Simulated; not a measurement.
# Cl₂H₂S₂Sn: a spread of methods and bases

Aim: run Cl₂H₂S₂Sn under a spread of inputs, and see what each costs and gives.

Program: an electronic-structure code, Gaussian basis. Level of theory: the settings change from run to run. These are calculated values, not measurements.

**1. The relaxed structure**

An earlier PBE0-D4 in a triple-zeta def2 set relaxation fixed the geometry. Sn takes a core potential in def2 sets; no spin-orbit term is included.

SMILES `[SH][Sn]([SH])([Cl])[Cl]`, 7 atoms, charge 0, spin multiplicity 1.

Atoms are counted from 1 here; the program's logs count them from 0.

Bond lengths: S1–Sn2 2.371 Å, S1–H6 1.345 Å, Sn2–S3 2.371 Å, Sn2–Cl4 2.315 Å, Sn2–Cl5 2.315 Å, S3–H7 1.345 Å. Angles: Sn2–S1–H6 91.4°, S1–Sn2–S3 110.6°, S1–Sn2–Cl4 107.4°, S1–Sn2–Cl5 113.2°, S3–Sn2–Cl4 113.2°, S3–Sn2–Cl5 107.4°, Cl4–Sn2–Cl5 105.0°, Sn2–S3–H7 91.5°.

**2. BLYP/ANO-RCC-VTZP**

Options: D4 dispersion, the search for lower states set to light.

The input, in.yaml:

```yaml
crystal:
  periodic: [false, false, false]
  atoms:
    - {symbol: S, position_ang: [-1.477688, 0.996272, 1.446443]}
    - {symbol: Sn, position_ang: [0.014504, 0.018436, -0.114561]}
    - {symbol: S, position_ang: [1.382166, -1.603981, 0.942211]}
    - {symbol: Cl, position_ang: [-1.261451, -0.847600, -1.841214]}
    - {symbol: Cl, position_ang: [1.420075, 1.557482, -1.122038]}
    - {symbol: H, position_ang: [-2.433323, 1.118105, 0.507662]}
    - {symbol: H, position_ang: [2.416917, -1.306715, 0.135797]}
basis:
  gaussian: {orbitals: ANO-RCC-VTZP}
hamiltonian: {xc: {name: BLYP}, dispersion: d4}
scf: {lower_state_search: light}
```

On the command line:

```bash
$ dft run in.yaml --threads 4 --pin off --events-out ev --progress --plain --max-ram 10444MiB
```

The log of the run:

```text
Functional definition: BLYP
  name "BLYP"
  cite "Becke, Phys. Rev. A 38, 3098 (1988) doi:10.1103/PhysRevA.38.3098"
  cite "Lee, Yang & Parr, Phys. Rev. B 37, 785 (1988) doi:10.1103/PhysRevB.37.785"
  parameter beta = 0.0042
  parameter a = 0.04918
  parameter b = 0.132
  parameter c = 0.2533
  parameter d = 0.349
  exchange = b88_x(beta = beta)
  correlation = lyp_c(a = a, b = b, c = c, d = d)
2082 factors; their error is unknown
mean field evaluation 1: about -214966.0432 eV, gradient 3.3e1 eV
mean field evaluation 2: about -214963.0538 eV, gradient 5.0e1 eV
mean field evaluation 4: about -214968.9372 eV, gradient 1.8e0 eV
mean field evaluation 8: about -214968.9523 eV, gradient 5.9e-2 eV
mean field evaluation 16: about -214968.8728 eV, gradient 3.5e-5 eV
mean field -214968.87276252 eV, -7899.9603628871 hartree, gradient 3.5e-5 eV, S^2 0.000000; 0 other end points of the search recorded, 0 dependent functions left out
reference -214968.87318092 eV, -7899.9603782630 hartree; 59, 59 occupied and 173, 173 virtual orbitals, 2082 factors
Total energy: -214969.49790647 eV, -7899.9833365036 hartree
Relativity: scalar
```

Wall time 6 s (4 threads of Arm Neoverse V2, shared host); peak memory 0.64 GiB.

**3. revPBE/def2-SVP**

This run has charge -1, multiplicity 2, coordinates scaled by 1.25, the search for lower states set to full.

The input, in.yaml:

```yaml
crystal:
  periodic: [false, false, false]
  atoms:
    - {symbol: S, position_ang: [-1.847111, 1.245340, 1.808054]}
    - {symbol: Sn, position_ang: [0.018130, 0.023045, -0.143201]}
    - {symbol: S, position_ang: [1.727708, -2.004976, 1.177764]}
    - {symbol: Cl, position_ang: [-1.576813, -1.059500, -2.301517]}
    - {symbol: Cl, position_ang: [1.775094, 1.946853, -1.402547]}
    - {symbol: H, position_ang: [-3.041653, 1.397632, 0.634577]}
    - {symbol: H, position_ang: [3.021146, -1.633394, 0.169746]}
basis:
  gaussian: {orbitals: def2-SVP}
total_charge: -1
magnetization: {spin_polarized: true, initial_magnetization: 1}
hamiltonian: {xc: {name: revPBE}}
scf: {lower_state_search: full}
output: {forces: true}
```

Same command.

The log of the run, shortened:

```text
Functional definition: revPBE
  name "revPBE"
  cite "Zhang & Yang, Phys. Rev. Lett. 80, 890 (1998) doi:10.1103/PhysRevLett.80.890"
  cite "Perdew, Burke & Ernzerhof, Phys. Rev. Lett. 77, 3865 (1996) doi:10.1103/PhysRevLett.77.3865"
[...]
1207 factors; their error is unknown
[...]
mean field -52561.47135415 eV, -1931.5984448201 hartree, gradient 1.7e-5 eV, S^2 0.754622; 10 other end points of the search recorded, 0 dependent functions left out
[...]
reference -52561.47140074 eV, -1931.5984465324 hartree; 46, 45 occupied and 62, 63 virtual orbitals, 1207 factors
Total energy: -52561.47140074 eV, -1931.5984465324 hartree
Atom 0 at    -1.847111     1.245340     1.808054 Å, force    -1.875669    -0.086278    -3.076515 eV/Å
Atom 1 at     0.018130     0.023045    -0.143201 Å, force     0.027914     0.145676    -0.593040 eV/Å
Atom 2 at     1.727708    -2.004976     1.177764 Å, force     2.131783     1.437642    -2.524922 eV/Å
Atom 3 at    -1.576813    -1.059500    -2.301517 Å, force     0.734040     0.502445     1.049268 eV/Å
Atom 4 at     1.775094     1.946853    -1.402547 Å, force    -0.813645    -0.914849     0.626751 eV/Å
Atom 5 at    -3.041653     1.397632     0.634577 Å, force     2.555634    -0.355640     2.424311 eV/Å
Atom 6 at     3.021146    -1.633394     0.169746 Å, force    -2.760057    -0.728996     2.094146 eV/Å
Dipole moment:    -0.014273    -0.073870     0.296697 e Å
```

Run time: 4.7 s. Hardware: 4 threads of Arm Neoverse V2, shared host.

Largest force 3.604 eV/Å, ⟨S²⟩ 0.755.

**4. r2SCAN0/def2-SVP**

Set apart from the defaults: charge +1, multiplicity 2, atoms shaken by 0.08 Å, a grid of angular degree 47, the search for lower states set to light.

The input, in.yaml:

```yaml
crystal:
  periodic: [false, false, false]
  atoms:
    - {symbol: S, position_ang: [-1.490750, 0.993560, 1.588024]}
    - {symbol: Sn, position_ang: [0.045469, 0.082190, -0.037568]}
    - {symbol: S, position_ang: [1.459973, -1.680424, 0.871455]}
    - {symbol: Cl, position_ang: [-1.245779, -0.850646, -1.910676]}
    - {symbol: Cl, position_ang: [1.330085, 1.636639, -1.190617]}
    - {symbol: H, position_ang: [-2.365880, 1.166060, 0.504444]}
    - {symbol: H, position_ang: [2.429099, -1.376466, 0.230602]}
basis:
  gaussian: {orbitals: def2-SVP, final_grid: {core_spheres: 20, valence_spheres: 16, degree: 47}}
total_charge: 1
magnetization: {spin_polarized: true, initial_magnetization: 1}
hamiltonian: {xc: {name: r2SCAN0}}
scf: {lower_state_search: light}
output: {forces: true}
```

The command is unchanged.

The log of the run, shortened:

```text
Functional definition: r2SCAN0
  name "r2SCAN0"
  cite "Bursch, Neugebauer, Ehlert & Grimme, J. Chem. Phys. 156, 134105 (2022) doi:10.1063/5.0086040"
  cite "Furness, Kaplan, Ning, Perdew & Sun, J. Phys. Chem. Lett. 11, 8208 (2020) doi:10.1021/acs.jpclett.0c02405"
  cite "Furness, Kaplan, Ning, Perdew & Sun, J. Phys. Chem. Lett. 11, 9248 (2020) doi:10.1021/acs.jpclett.0c03077"
  parent r2scan
[...]
1083 factors; integrals over basis functions are off by at most 9.6e-4 eV
[...]
mean field -52556.73006795 eV, -1931.4242057659 hartree, gradient 3.5e-6 eV, S^2 0.759086; 18 other end points of the search recorded, 0 dependent functions left out
[...]
reference -52556.73007622 eV, -1931.4242060701 hartree; 45, 44 occupied and 63, 64 virtual orbitals, 1083 factors
Total energy: -52556.73007622 eV, -1931.4242060701 hartree
Atom 0 at    -1.490750     0.993560     1.588024 Å, force    -0.487784     0.010834    -1.109003 eV/Å
Atom 1 at     0.045469     0.082190    -0.037568 Å, force    -0.890785     0.259001    -2.081866 eV/Å
Atom 2 at     1.459973    -1.680424     0.871455 Å, force    -4.827878    -1.908655     3.380852 eV/Å
Atom 3 at    -1.245779    -0.850646    -1.910676 Å, force     0.827223     0.436692     1.539664 eV/Å
Atom 4 at     1.330085     1.636639    -1.190617 Å, force    -0.078951    -0.309388     0.496712 eV/Å
Atom 5 at    -2.365880     1.166060     0.504444 Å, force     0.515264    -0.123898     1.014456 eV/Å
Atom 6 at     2.429099    -1.376466     0.230602 Å, force     4.942911     1.635414    -3.240814 eV/Å
Dipole moment:     0.207036    -0.283663     0.707083 e Å
```

It took 26 s on 4 threads of Arm Neoverse V2, shared host; peak memory 0.59 GiB.

Largest force 6.195 eV/Å, ⟨S²⟩ 0.759.

**5. PBE0-DH/def2-TZVP**

Set apart from the defaults: unrestricted orbitals, atoms shaken by 0.08 Å.

The input, in.yaml:

```yaml
crystal:
  periodic: [false, false, false]
  atoms:
    - {symbol: S, position_ang: [-1.392477, 1.027309, 1.361515]}
    - {symbol: Sn, position_ang: [-0.070298, 0.091712, -0.264423]}
    - {symbol: S, position_ang: [1.473145, -1.697458, 0.939591]}
    - {symbol: Cl, position_ang: [-1.231274, -0.890601, -1.968616]}
    - {symbol: Cl, position_ang: [1.431801, 1.560264, -1.210437]}
    - {symbol: H, position_ang: [-2.566581, 1.242316, 0.504249]}
    - {symbol: H, position_ang: [2.470816, -1.239367, 0.184679]}
basis:
  gaussian: {orbitals: def2-TZVP}
magnetization: {spin_polarized: true, initial_magnetization: 0}
hamiltonian: {xc: {name: PBE0-DH}}
output: {forces: true}
```

Same command.

The log of the run, shortened:

```text
Functional definition: PBE0-DH
  name "PBE0-DH"
  cite "Brémond & Adamo, J. Chem. Phys. 135, 024106 (2011) doi:10.1063/1.3604569"
  cite "Perdew, Burke & Ernzerhof, Phys. Rev. Lett. 77, 3865 (1996) doi:10.1103/PhysRevLett.77.3865"
[...]
1439 factors; integrals over basis functions are off by at most 9.2e-4 eV
[...]
mean field -52561.61991585 eV, -1931.6039043618 hartree, gradient 7.6e-6 eV, S^2 0.000000; 0 other end points of the search recorded, 0 dependent functions left out
24 core orbitals not correlated: weight in the atoms' cores, before any rotation towards them, 1.000 or more for the frozen orbitals, at most 0.000 for the correlated occupied ones
reference -52561.61993730 eV, -1931.6039051501 hartree; 21, 21 occupied and 165, 165 virtual orbitals, 1439 factors
second order -34.53224134 eV of doubles, -0.00000000 eV of singles
[...]
Total energy: -52565.93646747 eV, -1931.7625347079 hartree
Atom 0 at    -1.392477     1.027309     1.361515 Å, force    -2.646328     0.797449    -0.746062 eV/Å
Atom 1 at    -0.070298     0.091712    -0.264423 Å, force     2.027676    -1.913865     0.520309 eV/Å
Atom 2 at     1.473145    -1.697458     0.939591 Å, force    -1.496635     1.536487    -0.983089 eV/Å
Atom 3 at    -1.231274    -0.890601    -1.968616 Å, force    -0.116540     0.035336    -0.079923 eV/Å
Atom 4 at     1.431801     1.560264    -1.210437 Å, force    -0.114965    -0.038377    -0.010545 eV/Å
Atom 5 at    -2.566581     1.242316     0.504249 Å, force     2.111890    -0.418081     1.372982 eV/Å
Atom 6 at     2.470816    -1.239367     0.184679 Å, force     0.234902     0.001052    -0.073672 eV/Å
Dipole moment:    -0.297199     0.199604     0.043904 e Å
```

Wall time 20 s (4 threads of Arm Neoverse V2, shared host); peak memory 1.1 GiB.

Largest force 2.863 eV/Å, dipole 1.73 D, ⟨S²⟩ 0.000.

**6. wB97X-V/def2-TZVP**

This run has multiplicity 3, density fitting with def2-universal-jkfit.

The input, in.yaml:

```yaml
crystal:
  periodic: [false, false, false]
  atoms:
    - {symbol: S, position_ang: [-1.477688, 0.996272, 1.446443]}
    - {symbol: Sn, position_ang: [0.014504, 0.018436, -0.114561]}
    - {symbol: S, position_ang: [1.382166, -1.603981, 0.942211]}
    - {symbol: Cl, position_ang: [-1.261451, -0.847600, -1.841214]}
    - {symbol: Cl, position_ang: [1.420075, 1.557482, -1.122038]}
    - {symbol: H, position_ang: [-2.433323, 1.118105, 0.507662]}
    - {symbol: H, position_ang: [2.416917, -1.306715, 0.135797]}
basis:
  gaussian: {orbitals: def2-TZVP, fitting: {mean_field: def2-universal-jkfit}}
magnetization: {spin_polarized: true, initial_magnetization: 2}
hamiltonian: {xc: {name: wB97X-V}}
output: {forces: true}
```

The command is unchanged.

The log of the run, shortened:

```text
Functional definition: wB97X-V
  name "wB97X-V"
  cite "Mardirossian & Head-Gordon, Phys. Chem. Chem. Phys. 16, 9904 (2014) doi:10.1039/C3CP54374A"
  cite "Becke, J. Chem. Phys. 107, 8554 (1997) doi:10.1063/1.475007"
  cite "Vydrov & Van Voorhis, J. Chem. Phys. 133, 244103 (2010) doi:10.1063/1.3521275"
[...]
      + integral(e_c_pw_opposite_spin*poly(b97_u_opposite, cos0, cos1)) + vv10(b, c)
766 factors; integrals over basis functions are off by at most 5.5e-1 eV
766 factors; integrals over basis functions are off by at most 8.5e-7 eV
[...]
mean field -52573.81232899 eV, -1932.0519672804 hartree, gradient 1.8e-5 eV, S^2 2.012428; 6 other end points of the search recorded, 0 dependent functions left out
[...]
reference -52573.81232708 eV, -1932.0519672104 hartree; 46, 44 occupied and 164, 166 virtual orbitals, 766 factors
Total energy: -52573.81232708 eV, -1932.0519672104 hartree
Atom 0 at    -1.477688     0.996272     1.446443 Å, force    -3.237124     2.133623     3.573144 eV/Å
Atom 1 at     0.014504     0.018436    -0.114561 Å, force     2.419042    -1.477739    -2.437921 eV/Å
Atom 2 at     1.382166    -1.603981     0.942211 Å, force     0.820138    -0.919768     0.553439 eV/Å
Atom 3 at    -1.261451    -0.847600    -1.841214 Å, force    -0.901668    -0.641695    -1.109193 eV/Å
Atom 4 at     1.420075     1.557482    -1.122038 Å, force     0.919848     0.928477    -0.554415 eV/Å
Atom 5 at    -2.433323     1.118105     0.507662 Å, force     0.060154    -0.050753    -0.094853 eV/Å
Atom 6 at     2.416917    -1.306715     0.135797 Å, force    -0.080390     0.027856     0.069799 eV/Å
Dipole moment:    -0.641724     0.407284     0.743565 e Å
```

Run time: 30 s. Hardware: 4 threads of Arm Neoverse V2, shared host; peak memory 1.4 GiB.

Largest force 5.272 eV/Å, dipole 5.11 D, ⟨S²⟩ 2.012.

(Continued in part 2 of 2.)
